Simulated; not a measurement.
# F₃HHfO: a spread of methods and bases

Aim: run F₃HHfO under a spread of inputs, and see what each costs and gives.

Method: the settings change from run to run; program: unnamed code, Gaussian basis.

2 further runs of the same task are left out: 2 for a known fault of the program.

### Step 1. The geometry

The geometry comes from an earlier relaxation with PBE0-D4 in a triple-zeta def2 set; it is a stationary point. Hf takes a core potential in def2 sets; no spin-orbit term is included.

SMILES `[OH][Hf]([F])([F])[F]`, 6 atoms, charge 0, spin multiplicity 1.

Atoms are counted from 1 here; the program's logs count them from 0.

Bond lengths: O1–Hf2 1.901 Å, O1–H6 0.951 Å, Hf2–F3 1.906 Å, Hf2–F4 1.906 Å, Hf2–F5 1.906 Å. Angles: Hf2–O1–H6 179.1°, O1–Hf2–F3 110.1°, O1–Hf2–F4 110.0°, O1–Hf2–F5 110.1°, F3–Hf2–F4 108.9°, F3–Hf2–F5 108.8°, F4–Hf2–F5 108.9°.

### Step 2. LC-wPBE/def2-mTZVP

The input, in.yaml:

```yaml
crystal:
  periodic: [false, false, false]
  atoms:
    - {symbol: O, position_ang: [-0.995255, 0.580849, 0.833375]}
    - {symbol: Hf, position_ang: [0.329756, -0.202065, -0.282547]}
    - {symbol: F, position_ang: [1.522027, -1.262144, 0.760858]}
    - {symbol: F, position_ang: [-0.494316, -1.312276, -1.595074]}
    - {symbol: F, position_ang: [1.329208, 1.160070, -1.165677]}
    - {symbol: H, position_ang: [-1.649418, 0.971566, 1.402964]}
basis:
  gaussian: {orbitals: def2-mTZVP}
hamiltonian: {xc: {name: LC-wPBE}}
output: {forces: true}
```

Started as:

```bash
$ dft run in.yaml --threads 4 --pin off --events-out ev --progress --plain --max-ram 10444MiB
```

Output, shortened:

```text
Functional definition: LC-wPBE
  name "LC-wPBE"
  cite "Vydrov & Scuseria, J. Chem. Phys. 125, 234109 (2006) doi:10.1063/1.2409292"
  cite "Heyd & Scuseria, J. Chem. Phys. 120, 7274 (2004) doi:10.1063/1.1668634"
  cite "Ernzerhof & Perdew, J. Chem. Phys. 109, 3313 (1998) doi:10.1063/1.476928"
  cite "Perdew, Burke & Ernzerhof, Phys. Rev. Lett. 77, 3865 (1996) doi:10.1103/PhysRevLett.77.3865"
  parent pbe
[...]
953 factors; their error is unknown
374 factors; integrals over basis functions are off by at most 1.8e-5 eV
[...]
mean field -11528.23269396 eV, -423.6547373861 hartree, gradient 7.0e-5 eV, S^2 0.000000; 0 other end points of the search recorded, 0 dependent functions left out
[...]
reference -11528.23269396 eV, -423.6547373864 hartree; 24, 24 occupied and 96, 96 virtual orbitals, 953 factors
Total energy: -11528.23269396 eV, -423.6547373864 hartree
Atom 0 at    -0.995255     0.580849     0.833375 Å, force     0.096482    -0.058858    -0.089567 eV/Å
Atom 1 at     0.329756    -0.202065    -0.282547 Å, force    -0.043567     0.025975     0.038053 eV/Å
Atom 2 at     1.522027    -1.262144     0.760858 Å, force     0.105937    -0.093709     0.089620 eV/Å
Atom 3 at    -0.494316    -1.312276    -1.595074 Å, force    -0.070281    -0.097577    -0.115767 eV/Å
Atom 4 at     1.329208     1.160070    -1.165677 Å, force     0.088737     0.117852    -0.078559 eV/Å
Atom 5 at    -1.649418     0.971566     1.402964 Å, force    -0.177308     0.106316     0.156219 eV/Å
Dipole moment:    -0.409120     0.243318     0.351722 e Å
```

It took 1.1 s on 4 threads of Intel Xeon at 2.60GHz, shared host.

Largest force 0.259 eV/Å, dipole 2.84 D.

### Step 3. PBE/def2-TZVPP

This run has charge +1, multiplicity 2, D3(BJ) dispersion, relativity set to scalar.

in.yaml, as its differences from that of step 2:

```diff
@@ -10,4 +10,5 @@
 basis:
-  gaussian: {orbitals: def2-mTZVP}
-hamiltonian: {xc: {name: LC-wPBE}}
-output: {forces: true}
+  gaussian: {orbitals: def2-TZVPP}
+total_charge: 1
+magnetization: {spin_polarized: true, initial_magnetization: 1}
+hamiltonian: {xc: {name: PBE}, dispersion: d3bj, pseudopotentials: {relativity: scalar}}
```

Launched as before.

Output, shortened:

```text
Functional definition: PBE
  name "PBE"
  cite "Perdew, Burke & Ernzerhof, Phys. Rev. Lett. 77, 3865 (1996) doi:10.1103/PhysRevLett.77.3865"
  parent pbe
[...]
1036 factors; their error is unknown
[...]
mean field -11521.30244241 eV, -423.4000553395 hartree, gradient 2.1e-6 eV, S^2 0.753904; 20 other end points of the search recorded, 0 dependent functions left out
reference -11521.30248933 eV, -423.4000570634 hartree; 24, 23 occupied and 170, 171 virtual orbitals, 1036 factors
Total energy: -11521.37887302 eV, -423.4028641124 hartree
Relativity: scalar
```

It took 37 s on 4 threads of Intel Xeon at 2.60GHz, shared host; peak memory 0.53 GiB.

⟨S²⟩ 0.754.

### Step 4. BLYP/def2-mTZVPP

This run has atoms shaken by 0.15 Å, D4 dispersion.

The input, in.yaml:

```yaml
crystal:
  periodic: [false, false, false]
  atoms:
    - {symbol: O, position_ang: [-0.770413, 0.391619, 0.897451]}
    - {symbol: Hf, position_ang: [0.277241, -0.094930, -0.208648]}
    - {symbol: F, position_ang: [1.628243, -1.214076, 0.821788]}
    - {symbol: F, position_ang: [-0.612687, -1.083352, -1.665379]}
    - {symbol: F, position_ang: [1.313143, 1.148996, -1.126145]}
    - {symbol: H, position_ang: [-1.888925, 0.778706, 1.081417]}
basis:
  gaussian: {orbitals: def2-mTZVPP}
hamiltonian: {xc: {name: BLYP}, dispersion: d4}
output: {forces: true}
```

The command is unchanged.

Output, shortened:

```text
Functional definition: BLYP
  name "BLYP"
  cite "Becke, Phys. Rev. A 38, 3098 (1988) doi:10.1103/PhysRevA.38.3098"
  cite "Lee, Yang & Parr, Phys. Rev. B 37, 785 (1988) doi:10.1103/PhysRevB.37.785"
[...]
993 factors; their error is unknown
[...]
mean field -11529.02540418 eV, -423.6838689494 hartree, gradient 6.5e-5 eV, S^2 0.000000; 0 other end points of the search recorded, 0 dependent functions left out
[...]
reference -11529.02570979 eV, -423.6838801806 hartree; 24, 24 occupied and 113, 113 virtual orbitals, 993 factors
Total energy: -11529.22456352 eV, -423.6911879203 hartree
Atom 0 at    -0.770413     0.391619     0.897451 Å, force   -18.400542     8.306673    13.855657 eV/Å
Atom 1 at     0.277241    -0.094930    -0.208648 Å, force    13.621680    -9.973312   -12.264991 eV/Å
Atom 2 at     1.628243    -1.214076     0.821788 Å, force    -0.973073     0.639933    -0.522661 eV/Å
Atom 3 at    -0.612687    -1.083352    -1.665379 Å, force    -0.242947     0.096275     0.324126 eV/Å
Atom 4 at     1.313143     1.148996    -1.126145 Å, force     1.202454     2.497791    -1.070369 eV/Å
Atom 5 at    -1.888925     0.778706     1.081417 Å, force     4.792429    -1.567360    -0.321762 eV/Å
Dipole moment:    -0.908784     0.521861     0.442435 e Å
```

Wall time 1.1 s (4 threads of Intel Xeon at 2.60GHz, shared host).

Largest force 24.486 eV/Å, dipole 5.46 D.

### Step 5. BHLYP/def2-SVPD

Options: atoms shaken by 0.08 Å, D4 dispersion.

The input, in.yaml:

```yaml
crystal:
  periodic: [false, false, false]
  atoms:
    - {symbol: O, position_ang: [-0.996210, 0.451693, 0.961792]}
    - {symbol: Hf, position_ang: [0.444847, -0.310071, -0.396146]}
    - {symbol: F, position_ang: [1.504538, -1.188374, 0.778370]}
    - {symbol: F, position_ang: [-0.471580, -1.389901, -1.770662]}
    - {symbol: F, position_ang: [1.292355, 1.258686, -1.153117]}
    - {symbol: H, position_ang: [-1.579211, 0.993394, 1.494802]}
basis:
  gaussian: {orbitals: def2-SVPD}
hamiltonian: {xc: {name: BHLYP}, dispersion: d4}
```

The command is unchanged.

Output:

```text
Functional definition: BHLYP
  name "BHLYP"
  cite "Becke, J. Chem. Phys. 98, 1372 (1993) doi:10.1063/1.464304"
  cite "Becke, Phys. Rev. A 38, 3098 (1988) doi:10.1103/PhysRevA.38.3098"
  cite "Lee, Yang & Parr, Phys. Rev. B 37, 785 (1988) doi:10.1103/PhysRevB.37.785"
  parameter a = 0.5
  exchange = (1 - a)*b88_x + a*exact_x
  correlation = lyp_c
1256 factors; their error is unknown
mean field evaluation 1: about -11503.5260 eV, gradient 7.9e1 eV
mean field evaluation 2: about -11480.4030 eV, gradient 1.4e2 eV
mean field evaluation 4: about -11514.1368 eV, gradient 6.7e0 eV
mean field evaluation 8: about -11514.2108 eV, gradient 8.7e-2 eV
mean field evaluation 16: about -11514.5800 eV, gradient 9.6e-5 eV
mean field -11514.57997375 eV, -423.1530091728 hartree, gradient 3.2e-5 eV, S^2 0.000000; 0 other end points of the search recorded, 0 dependent functions left out
reference -11514.58016930 eV, -423.1530163589 hartree; 24, 24 occupied and 111, 111 virtual orbitals, 1256 factors
Total energy: -11514.70108950 eV, -423.1574600946 hartree
```

Wall time 1.2 s (4 threads of Intel Xeon at 2.60GHz, shared host); peak memory 0.26 GiB.

### Step 6. HSE06/def2-mTZVP

Options: density fitting with def2-universal-jkfit, finite nuclei, a point charge of 0.50 e beside it.

The input, in.yaml:

```yaml
crystal:
  periodic: [false, false, false]
  atoms:
    - {symbol: O, position_ang: [-0.995255, 0.580849, 0.833375]}
    - {symbol: Hf, position_ang: [0.329756, -0.202065, -0.282547]}
    - {symbol: F, position_ang: [1.522027, -1.262144, 0.760858]}
    - {symbol: F, position_ang: [-0.494316, -1.312276, -1.595074]}
    - {symbol: F, position_ang: [1.329208, 1.160070, -1.165677]}
    - {symbol: H, position_ang: [-1.649418, 0.971566, 1.402964]}
basis:
  gaussian: {orbitals: def2-mTZVP, fitting: {mean_field: def2-universal-jkfit}, nuclear_model: gaussian, point_charges: [{charge: 0.50, position_ang: [4.229, -0.047, 0.996]}]}
hamiltonian: {xc: {name: HSE06}}
output: {forces: true}
```

Same command.

Output, shortened:

```text
Functional definition: HSE06
  name "HSE06"
  cite "Heyd, Scuseria & Ernzerhof, J. Chem. Phys. 118, 8207 (2003) doi:10.1063/1.1564060"
  cite "Krukau, Vydrov, Izmaylov & Scuseria, J. Chem. Phys. 125, 224106 (2006) doi:10.1063/1.2404663"
  cite "Heyd & Scuseria, J. Chem. Phys. 120, 7274 (2004) doi:10.1063/1.1668634"
  cite "Ernzerhof & Perdew, J. Chem. Phys. 109, 3313 (1998) doi:10.1063/1.476928"
  cite "Perdew, Burke & Ernzerhof, Phys. Rev. Lett. 77, 3865 (1996) doi:10.1103/PhysRevLett.77.3865"
  parent pbe
[...]
  # The whole range is PBE's own exchange, as in plane waves. The composition of these papers is wPBEh.
[...]
553 factors; integrals over basis functions are off by at most 1.6e0 eV
553 factors; integrals over basis functions are off by at most 1.9e-7 eV
[...]
mean field -11522.56765355 eV, -423.4465509909 hartree, gradient 8.8e-5 eV, S^2 0.000000; 0 other end points of the search recorded, 0 dependent functions left out
[...]
reference -11522.56769065 eV, -423.4465523545 hartree; 24, 24 occupied and 96, 96 virtual orbitals, 553 factors
Total energy: -11522.56769065 eV, -423.4465523545 hartree
Atom 0 at    -0.995255     0.580849     0.833375 Å, force     0.461483    -0.200591    -0.259964 eV/Å
Atom 1 at     0.329756    -0.202065    -0.282547 Å, force    -1.186995     0.075886    -0.341558 eV/Å
Atom 2 at     1.522027    -1.262144     0.760858 Å, force     0.643931    -0.059207     0.261728 eV/Å
Atom 3 at    -0.494316    -1.312276    -1.595074 Å, force     0.109509     0.070409     0.100331 eV/Å
Atom 4 at     1.329208     1.160070    -1.165677 Å, force     0.284983     0.058407     0.054244 eV/Å
Atom 5 at    -1.649418     0.971566     1.402964 Å, force    -0.254428     0.131457     0.180731 eV/Å
Dipole moment:    -0.545100     0.247472     0.311985 e Å
```

Wall time 1.1 s (4 threads of Intel Xeon at 2.60GHz, shared host); peak memory 0.27 GiB.

Largest force 1.237 eV/Å, dipole 3.24 D.

### Step 7. CAM-B3LYP/def2-TZVPP

Options: D4 dispersion.

in.yaml, as its differences from that of step 6:

```diff
@@ -10,4 +10,4 @@
 basis:
-  gaussian: {orbitals: def2-mTZVP, fitting: {mean_field: def2-universal-jkfit}, nuclear_model: gaussian, point_charges: [{charge: 0.50, position_ang: [4.229, -0.047, 0.996]}]}
-hamiltonian: {xc: {name: HSE06}}
+  gaussian: {orbitals: def2-TZVPP}
+hamiltonian: {xc: {name: CAM-B3LYP}, dispersion: d4}
 output: {forces: true}
```

Same command.

Output, shortened:

```text
Functional definition: CAM-B3LYP
  name "CAM-B3LYP"
  cite "Yanai, Tew & Handy, Chem. Phys. Lett. 393, 51 (2004) doi:10.1016/j.cplett.2004.06.011"
  cite "Iikura, Tsuneda, Yanai & Hirao, J. Chem. Phys. 115, 3540 (2001) doi:10.1063/1.1383587"
  cite "Becke, Phys. Rev. A 38, 3098 (1988) doi:10.1103/PhysRevA.38.3098"
  cite "Lee, Yang & Parr, Phys. Rev. B 37, 785 (1988) doi:10.1103/PhysRevB.37.785"
  cite "Vosko, Wilk & Nusair, Can. J. Phys. 58, 1200 (1980) doi:10.1139/p80-159"
[...]
  # Exact exchange under (alpha + beta erf(omega r))/r, Becke's under what is left of 1/r.
[...]
1036 factors; their error is unknown
233 factors; integrals over basis functions are off by at most 1.2e-5 eV
[...]
mean field -11531.25694288 eV, -423.7658764840 hartree, gradient 1.6e-5 eV, S^2 0.000000; 0 other end points of the search recorded, 0 dependent functions left out
[...]
reference -11531.25706551 eV, -423.7658809908 hartree; 24, 24 occupied and 170, 170 virtual orbitals, 1036 factors
Total energy: -11531.33592994 eV, -423.7687792050 hartree
Atom 0 at    -0.995255     0.580849     0.833375 Å, force    -0.102751     0.062015     0.092327 eV/Å
Atom 1 at     0.329756    -0.202065    -0.282547 Å, force     0.046756    -0.028151    -0.041921 eV/Å
Atom 2 at     1.522027    -1.262144     0.760858 Å, force     0.047788    -0.042398     0.041068 eV/Å
Atom 3 at    -0.494316    -1.312276    -1.595074 Å, force    -0.031955    -0.043995    -0.052105 eV/Å
Atom 4 at     1.329208     1.160070    -1.165677 Å, force     0.039910     0.053536    -0.035307 eV/Å
Atom 5 at    -1.649418     0.971566     1.402964 Å, force     0.000252    -0.001006    -0.004062 eV/Å
Dipole moment:    -0.388384     0.231101     0.334408 e Å
```

Wall time 2.1 s (4 threads of Intel Xeon at 2.60GHz, shared host); peak memory 0.47 GiB.

Largest force 0.151 eV/Å, dipole 2.70 D.

### Step 8. RPBE/def2-mTZVP

This run has atoms shaken by 0.15 Å, relativity set to scalar, high accuracy.

The input, in.yaml:

```yaml
crystal:
  periodic: [false, false, false]
  atoms:
    - {symbol: O, position_ang: [-0.771367, 0.584423, 0.863768]}
    - {symbol: Hf, position_ang: [0.225444, -0.294787, -0.326262]}
    - {symbol: F, position_ang: [1.545475, -1.309900, 0.778105]}
    - {symbol: F, position_ang: [-0.363162, -1.368676, -1.466908]}
    - {symbol: F, position_ang: [1.434712, 1.224529, -1.137350]}
    - {symbol: H, position_ang: [-1.836867, 0.982192, 1.442053]}
basis:
  gaussian: {orbitals: def2-mTZVP}
hamiltonian: {xc: {name: RPBE}, pseudopotentials: {relativity: scalar}}
accuracy: high
output: {forces: true}
```

Same command.

Output, shortened:

```text
Functional definition: RPBE
  name "RPBE"
  cite "Hammer, Hansen & Nørskov, Phys. Rev. B 59, 7413 (1999) doi:10.1103/PhysRevB.59.7413"
  cite "Perdew, Burke & Ernzerhof, Phys. Rev. Lett. 77, 3865 (1996) doi:10.1103/PhysRevLett.77.3865"
[...]
2326 factors; integrals over basis functions are off by at most 6.9e-8 eV
[...]
mean field -11538.46156191 eV, -424.0306413500 hartree, gradient 5.7e-8 eV, S^2 0.000000; 0 other end points of the search recorded, 0 dependent functions left out
[...]
reference -11538.46156621 eV, -424.0306415079 hartree; 24, 24 occupied and 96, 96 virtual orbitals, 2326 factors
Total energy: -11538.46156621 eV, -424.0306415079 hartree
Relativity: scalar
Atom 0 at    -0.771367     0.584423     0.863768 Å, force    -8.584880     4.296568     6.132188 eV/Å
Atom 1 at     0.225444    -0.294787    -0.326262 Å, force    10.740678     6.538244     4.807324 eV/Å
Atom 2 at     1.545475    -1.309900     0.778105 Å, force    -0.803119     0.255119    -0.543915 eV/Å
Atom 3 at    -0.363162    -1.368676    -1.466908 Å, force    -4.797092    -7.637379    -8.213784 eV/Å
Atom 4 at     1.434712     1.224529    -1.137350 Å, force    -1.399226    -1.586786     0.478335 eV/Å
Atom 5 at    -1.836867     0.982192     1.442053 Å, force     4.843639    -1.865766    -2.660149 eV/Å
Dipole moment:    -1.115429    -0.042129     0.129356 e Å
```

It took 3.6 s on 4 threads of Intel Xeon at 2.60GHz, shared host; peak memory 0.38 GiB.

Largest force 13.462 eV/Å, dipole 5.40 D.

### Step 9. The runs in one table

```
               level  charge  multiplicity               geometry  functions  energy (eV)   time
  LC-wPBE/def2-mTZVP       0             1                relaxed        120   -11528.233  1.1 s
      PBE/def2-TZVPP       1             2                relaxed        194   -11521.379   37 s
    BLYP/def2-mTZVPP       0             1                 shaken        137   -11529.225  1.1 s
     BHLYP/def2-SVPD       0             1                 shaken        135   -11514.701  1.2 s
    HSE06/def2-mTZVP       0             1  relaxed, point charge        120   -11522.568  1.1 s
CAM-B3LYP/def2-TZVPP       0             1                relaxed        194   -11531.336  2.1 s
     RPBE/def2-mTZVP       0             1                 shaken        120   -11538.462  3.6 s
```

### Step 10. Outcome

| quantity | value |
| --- | --- |
| runs | 7 |
| quickest | BLYP/def2-mTZVPP, 1.1 s |
| slowest | PBE/def2-TZVPP, 37 s |
| spread of total energies, same state and geometry | 3.1 eV |
| dipole, same state and geometry | 2.70 to 2.84 D |

In words: Run time spans a factor of 35, from BLYP/def2-mTZVPP to PBE/def2-TZVPP. The jobs differ in tasks and options as well as level. At the PBE0-D4/def2-TZVP geometry and in the same state, runs without warnings or point charges leave forces up to 0.26 eV/Å (LC-wPBE/def2-mTZVP), against 24.5 eV/Å where the atoms were moved.
